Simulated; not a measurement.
# SrPb2N2: single points about a listed cell, part 2 of 2

A set of self-consistent runs on SrPb2N2 under moves of single atoms, further strains and shifts, to map its energy surface near the listed cell.

DFT PBE, scalar-relativistic, plane waves, PAW. Earlier steps stand in the parts before.

**9. A distortion that keeps the symmetry**

Against the listed cell: strain xx, yy, zz, yz, xz, xy = -2.9, -2.9, -1.4, +0.0, +0.0, +0.0 %; atoms moved by 0.10 Å root mean square, at most 0.16 Å.

input.yaml

```yaml
crystal:
  lattice:
    - [3.4795047965, 0.0, 0.0]
    - [-1.7397523983, 3.0133395464, 0.0]
    - [0.0, 0.0, 9.3547339666]
  atoms:
    - { symbol: Sr, position: [0.0, 0.0, 0.5] }
    - { symbol: Pb, position: [0.6666666667, 0.3333333333, 0.210531347] }
    - { symbol: Pb, position: [0.3333333333, 0.6666666667, 0.789468653] }
    - { symbol: "N", position: [0.6666666667, 0.3333333333, 0.671988301] }
    - { symbol: "N", position: [0.3333333333, 0.6666666667, 0.328011699] }
basis:
  ecutwfc: 420
kpoints:
  mp_grid: { grid: [12, 12, 4] }
hamiltonian:
  xc: pbe
scf:
  occupations: { method: gaussian, width: 0.05 }
output:
  forces: true
  stress: true
  eigenvalues: true
  populations: true
  write_density: true
  write_potential: true
  elf: true
  volumetric_format: npy
```

Started as:

```
$ dft run input.yaml --threads 1 --pin off --max-ram 1331MiB --backend cpu --events-out ev --progress --plain --runs-dir out
```

Log (excerpt; [...] marks lines left out):

```text
Warning: RAYON_NUM_THREADS=1 ignored (pool sized by the plan → 1); use --threads N
[...]
Pseudopotentials: kind: paw
Pseudopotential: Sr, paw, valence charge 10, recommended cutoff 420 eV (normal), Sr.paw
Pseudopotential: Pb, paw, valence charge 14, recommended cutoff 420 eV (normal), Pb.paw
Pseudopotential: N, paw, valence charge 5, recommended cutoff 420 eV (normal), N.paw
Functional definition: PBE
[...]
Crystal: 5 atoms, lattice volume = 98.084 Å³
Basis set: ecut = 420 eV, 1897 PW (Γ), exchange–correlation on 48×48×128 points (8 copies of the dense FFT grid, shifted against one another)
Bands: 29, of which v1, the nominal top of the filled ones, is band 24 counted from 1 (23 counted from 0)
Symmetry: 12 space group operations
Space group: P-3m1 (ITA 164), of the structure as read, at distance tolerance 4.6e-5 Å
k-points: 69 of 576
[...]
SCF converged after 7 iterations
Free energy (F): -28124.772517 eV
[...]
E sigma→0 (E₀):  -28124.772517 eV
Fermi energy:    10.778872 eV
[...]
--- Forces (eV/Å), atoms counted from 1 ---
  atom   1  Sr     0.00000000    -0.00000000     0.00000000
  atom   2  Pb    -0.00000000     0.00000000    -2.83016947
  atom   3  Pb     0.00000000    -0.00000000     2.83016947
  atom   4  N     -0.00000000     0.00000000    -1.80995611
  atom   5  N      0.00000000    -0.00000000     1.80995611
[...]
--- Stress (GPa, compression-positive) ---
       13.491196       0.000000       0.000000
        0.000000      13.491196      -0.000000
        0.000000      -0.000000      15.397393
  P = ⅓ Tr σ = 14.1266 GPa (141.266 kbar)
--- Band table (eV; the first three rows and the last of 69) ---
[...]
--- Löwdin populations: 5 sites ---
  site symbol       q [e]
     0     Sr      8.3193
     1     Pb     13.5000
     2     Pb     13.5000
     3      N      6.1148
     4      N      6.1148
  spilling = 0.009399 (of n_electrons = 48.000000)
```

It took 30 s on 1 thread of an Arm CPU, shared host; peak memory 0.43 GiB.

By site:

| atom | Löwdin electrons |
| --- | --- |
| Sr1 | 8.32 |
| Pb2 | 13.50 |
| Pb3 | 13.50 |
| N4 | 6.11 |
| N5 | 6.11 |

The Löwdin counts miss 0.45 of the 48 electrons, which the atomic orbitals do not span, so they are no charges.

Density in a lattice plane of the grid's cell (edges 3.48 and 9.35 Å, at 0.333 of the third edge), which holds Pb and N.

Values in e/Å³, 12 rows by 6 columns:
```
0.08 0.11 0.08 0.04 0.03 0.04
0.29 0.51 0.29 0.11 0.09 0.11
0.34 0.48 0.34 0.53 1.01 0.52
0.25 0.13 0.26 1.63 3.64 1.62
0.16 0.17 0.16 0.38 0.76 0.38
0.27 0.56 0.27 0.09 0.08 0.09
0.16 0.27 0.16 0.07 0.06 0.07
0.25 0.34 0.25 0.25 0.37 0.25
0.34 0.20 0.34 2.37 6.49 2.36
0.29 0.09 0.29 2.22 5.80 2.21
0.08 0.04 0.08 0.23 0.37 0.23
0.03 0.02 0.03 0.03 0.04 0.03
```
Columns run along the first of these edges and rows up along the second, over one cell in 6 and 12 even steps from the bottom left corner. Atoms in the plane (fractional): Pb at (0.67, 0.21), N at (0.67, 0.67).

ELF in the same plane.

Values, 12 rows by 6 columns:
```
0.39 0.55 0.38 0.08 0.03 0.08
0.38 0.49 0.38 0.14 0.10 0.14
0.22 0.33 0.22 0.60 0.78 0.60
0.40 0.12 0.40 0.80 0.08 0.80
0.09 0.14 0.09 0.64 0.85 0.64
0.32 0.66 0.32 0.06 0.19 0.06
0.09 0.13 0.09 0.07 0.07 0.07
0.40 0.59 0.40 0.21 0.27 0.21
0.22 0.29 0.22 0.29 0.04 0.29
0.38 0.09 0.38 0.34 0.05 0.34
0.38 0.06 0.39 0.56 0.50 0.56
0.05 0.05 0.05 0.10 0.19 0.10
```
Columns run along the first of these edges and rows up along the second, over one cell in 6 and 12 even steps from the bottom left corner. Atoms in the plane (fractional): Pb at (0.67, 0.21), N at (0.67, 0.67).

Both are smooth fields of the valence electrons: close to the nuclei they are not physical.

The highest ELF values outside the cores: 0.87 beside N, off the lines to its neighbours, 0.7 Å from N; 0.81 in the shell around N, 0.6 Å from N; 0.61 beside Pb, off the lines to its neighbours, 1.6 Å from Pb.

**10. Changing settings: lower_state_search off**

Edit input.yaml of step 9 so:

```diff
@@ -19,10 +19,6 @@
   occupations: { method: gaussian, width: 0.05 }
+  lower_state_search: "off"
 output:
   forces: true
+  eigenvalues: true
   stress: true
-  eigenvalues: true
-  populations: true
-  write_density: true
-  write_potential: true
-  elf: true
-  volumetric_format: npy
```

Started as:

```
$ dft run input.yaml --threads 1 --pin off --max-ram 1331MiB --backend cpu --events-out ev --progress --plain --runs-dir out
```

Log (excerpt; [...] marks lines left out):

```text
Warning: RAYON_NUM_THREADS=1 ignored (pool sized by the plan → 1); use --threads N
[...]
Pseudopotentials: kind: paw
Pseudopotential: Sr, paw, valence charge 10, recommended cutoff 420 eV (normal), Sr.paw
Pseudopotential: Pb, paw, valence charge 14, recommended cutoff 420 eV (normal), Pb.paw
Pseudopotential: N, paw, valence charge 5, recommended cutoff 420 eV (normal), N.paw
Functional definition: PBE
[...]
Crystal: 5 atoms, lattice volume = 98.084 Å³
Basis set: ecut = 420 eV, 1897 PW (Γ), exchange–correlation on 48×48×128 points (8 copies of the dense FFT grid, shifted against one another)
Bands: 29, of which v1, the nominal top of the filled ones, is band 24 counted from 1 (23 counted from 0)
Symmetry: 12 space group operations
Space group: P-3m1 (ITA 164), of the structure as read, at distance tolerance 4.6e-5 Å
k-points: 69 of 576
[...]
SCF iter   1: F=—  HF=-28124.795114 eV  |F-HF|=—  |Δ(HF+E_count)|=         —  Δρ=4.94e-3  dr2=1.22e-1  ethr=1.77e-3  ⟨swp⟩=9.9  Hψ=12419  notcnv=0
[...]
SCF iter   7: F=-28124.772517 eV  HF=-28124.772517 eV  |F-HF|=2.80e-8  |Δ(HF+E_count)|=   6.98e-7  Δρ=4.60e-6  dr2=3.43e-8  ethr=2.08e-10  ⟨swp⟩=9.0  Hψ=10969  notcnv=0
[...]
SCF converged after 7 iterations
Free energy (F): -28124.772517 eV
[...]
E sigma→0 (E₀):  -28124.772517 eV
Fermi energy:    10.778872 eV
[...]
--- Forces (eV/Å), atoms counted from 1 ---
  atom   1  Sr     0.00000000     0.00000000     0.00000000
  atom   2  Pb    -0.00000000     0.00000000    -2.83017089
  atom   3  Pb     0.00000000    -0.00000000     2.83017089
  atom   4  N     -0.00000000     0.00000000    -1.80995643
  atom   5  N      0.00000000    -0.00000000     1.80995643
[...]
--- Stress (GPa, compression-positive) ---
       13.491196       0.000000       0.000000
        0.000000      13.491196      -0.000000
        0.000000      -0.000000      15.397389
  P = ⅓ Tr σ = 14.1266 GPa (141.266 kbar)
--- Band table (eV; the first three rows and the last of 69) ---
[... band rows left out ...]
[...]
```

Wall time 21 s (1 thread of an Arm CPU, shared host); peak memory 0.44 GiB.

| run | ending | energy change | pressure (GPa) | gap (eV) | force (eV/Å) | cycles | time |
| --- | --- | --- | --- | --- | --- | --- | --- |
| step 9 | converged | 0 | 14.1 | 0.51 | 2.83 | 7 | 30 s |
| variant | converged | 0.0 meV/atom | 14.1 | 0.51 | 2.83 | 7 | 21 s |

The changed input (search for lower states) leaves the energy the same to the digits printed.

**11. Summary of results**

What follows sums up all 2 parts.

```
step                                  case  energy (meV/atom)  pressure (GPa)  largest force (eV/Å)  gap on the mesh (eV)
                  listed cell, run earlier                  0             1.5                  0.19                  0.37
   2                        one atom moved             +139.4             4.6                  3.40                  0.59
   4               a single atom displaced              +71.7             3.4                  2.00                  0.41
   5               a single atom displaced              +33.5             0.8                  0.83                  0.53
   6       a change within the space group              +53.7             0.8                  1.56                  0.27
   9  a distortion that keeps the symmetry             +154.2            14.1                  2.83                  0.51
```

Energies are counted from the listed cell, with the smearing taken to zero. 

**Reading.** At the listed geometry the pressure is 1.5 GPa and the largest force 0.19 eV/Å: not this functional's equilibrium. No comparable point lies below the listed cell. The costliest is step 9, at 154 meV/atom. Among the distorted cells of the listed formula and level the largest force, 3.40 eV/Å, acts on N4 in step 2. Among the distorted cells of the listed formula and level the gap runs from 0.27 eV to 0.59 eV. These runs have no spin-orbit coupling; with Pb it would split and shift bands.

The gaps are Kohn-Sham values of a semilocal functional, not quasiparticle or optical gaps. Such gaps usually fall short of the measured ones; spin-orbit coupling, left out here, narrows gaps with Pb, so the two errors partly cancel.
